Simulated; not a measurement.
**CHGeSi+ (singlet): inputs that go wrong**

2 inputs are run for CHGeSi+ (singlet) as typed; the log has to tell whether the result can be used and what must change.

The runs use an electronic-structure code, Gaussian basis; the settings change from run to run.

19 further runs of the same task are left out: 6 that didn't finish, 13 set aside as unsound or not needed.

### 1 The geometry

The geometry is a PBE0/def2-TZVP stationary point (not a proven minimum) of the parent state, kept for this charge and spin. No spin-orbit coupling is included. 

4 atoms, charge 1, spin multiplicity 1.

Atoms are counted from 1 here; the program's logs count them from 0.

Bond lengths: C1–Ge2 1.911 Å, C1–Si3 1.736 Å, C1–H4 1.085 Å, Ge2–Si3 2.504 Å. Angles: Ge2–C1–Si3 86.6°, Ge2–C1–H4 126.4°, Si3–C1–H4 147.0°, C1–Ge2–Si3 43.8°, C1–Si3–Ge2 49.6°.

### 2 Try 1

Input file in.yaml:

```yaml
crystal:
  periodic: [false, false, false]
  atoms:
    - {symbol: C, position_ang: [0.000000, -1.092218, -0.723226]}
    - {symbol: Ge, position_ang: [0.000000, 0.078716, 0.787626]}
    - {symbol: Si, position_ang: [0.000000, 0.341606, -1.702775]}
    - {symbol: H, position_ang: [0.000000, -2.176529, -0.697892]}
basis:
  gaussian: {orbitals: cc-pVDZ}
total_charge: 1
hamiltonian: {xc: pbe0}
correlation: {active_space: {window: {electrons: 2, orbitals: 2}}}
```

Started as:

```sh
dft run in.yaml --threads 1 --pin off --events-out ev --progress --plain --max-ram 2393MiB
```

Standard output:

```text
Error: invalid value for `correlation.active_space`: it starts from restricted Hartree–Fock orbitals; set hamiltonian.xc: hf without magnetization.spin_polarized
```

Wall time 0.03 s (1 thread of Intel Xeon Platinum 8488C, shared host).

What is wrong: The run was refused. An active space is asked on a functional's orbitals. Cure: start from Hartree-Fock.

### 3 Try 2

Input file in.yaml:

```yaml
crystal:
  periodic: [false, false, false]
  atoms:
    - {symbol: C, position_ang: [0.000000, -1.092218, -0.723226]}
    - {symbol: Ge, position_ang: [0.000000, 0.078716, 0.787626]}
    - {symbol: Si, position_ang: [0.000000, 0.341606, -1.702775]}
    - {symbol: H, position_ang: [0.000000, -2.176529, -0.697892]}
basis:
  gaussian: {orbitals: cc-pVDZ}
total_charge: 1
correlation: {method: fic_mrcisd_q, electrons: outside_noble_gas, active_space: {window: {electrons: 2, orbitals: 2}, states: [{multiplicity: 1, irrep: Sigma, weights: [1]}]}}
```

Launched as before.

Standard output:

```text
Functional definition: HF
  name "HF"
  cite "Fock, Z. Phys. 61, 126 (1930) doi:10.1007/BF01340294"
  parent pbe
  exchange = exact_x
  correlation = 0
the irreps are read with x along [0.000, 1.000, 0.000], y along [0.000, 0.000, 1.000] and z along [1.000, 0.000, 0.000] of the geometry given
1258 factors; integrals over basis functions are off by at most 1.8e-7 eV
mean field evaluation 1: about -65363.1549 eV, gradient 5.5e1 eV
mean field evaluation 2: about -65363.2159 eV, gradient 5.4e1 eV
mean field evaluation 4: about -65371.5212 eV, gradient 3.5e0 eV
mean field evaluation 8: about -65371.6139 eV, gradient 2.1e-3 eV
mean field evaluation 16: about -65367.9508 eV, gradient 6.7e0 eV
mean field -65371.61393820 eV, -2402.3625017576 hartree, gradient 5.8e-6 eV, S^2 0.000000; 2 other end points of the search recorded, 0 dependent functions left out; unrestricted orbitals would lower it
reference -65371.61393820 eV, -2402.3625017576 hartree; 26, 26 occupied and 38, 38 virtual orbitals, 1258 factors
Error: the irrep Sigma is not accepted for these orbitals, which take A', A'', or 1 to 2
```

Run time: 1.9 s. Hardware: 1 thread of Intel Xeon Platinum 8488C, shared host.

What is wrong: The run stopped with an error. The symmetry label isn't in the molecule's group. Cure: name an irrep that the log lists.

### 4 How the runs ended

```tsv
try	level	ended	cause	time
1	CASSCF(2,2)/cc-pVDZ	refused	an active space is asked on a functional's orbitals	0.03 s
2	MRCISD+Q(2,2)/cc-pVDZ	stopped by an error	the symmetry label isn't in the molecule's group	1.9 s
```

1 refused, 1 stopped by an error.
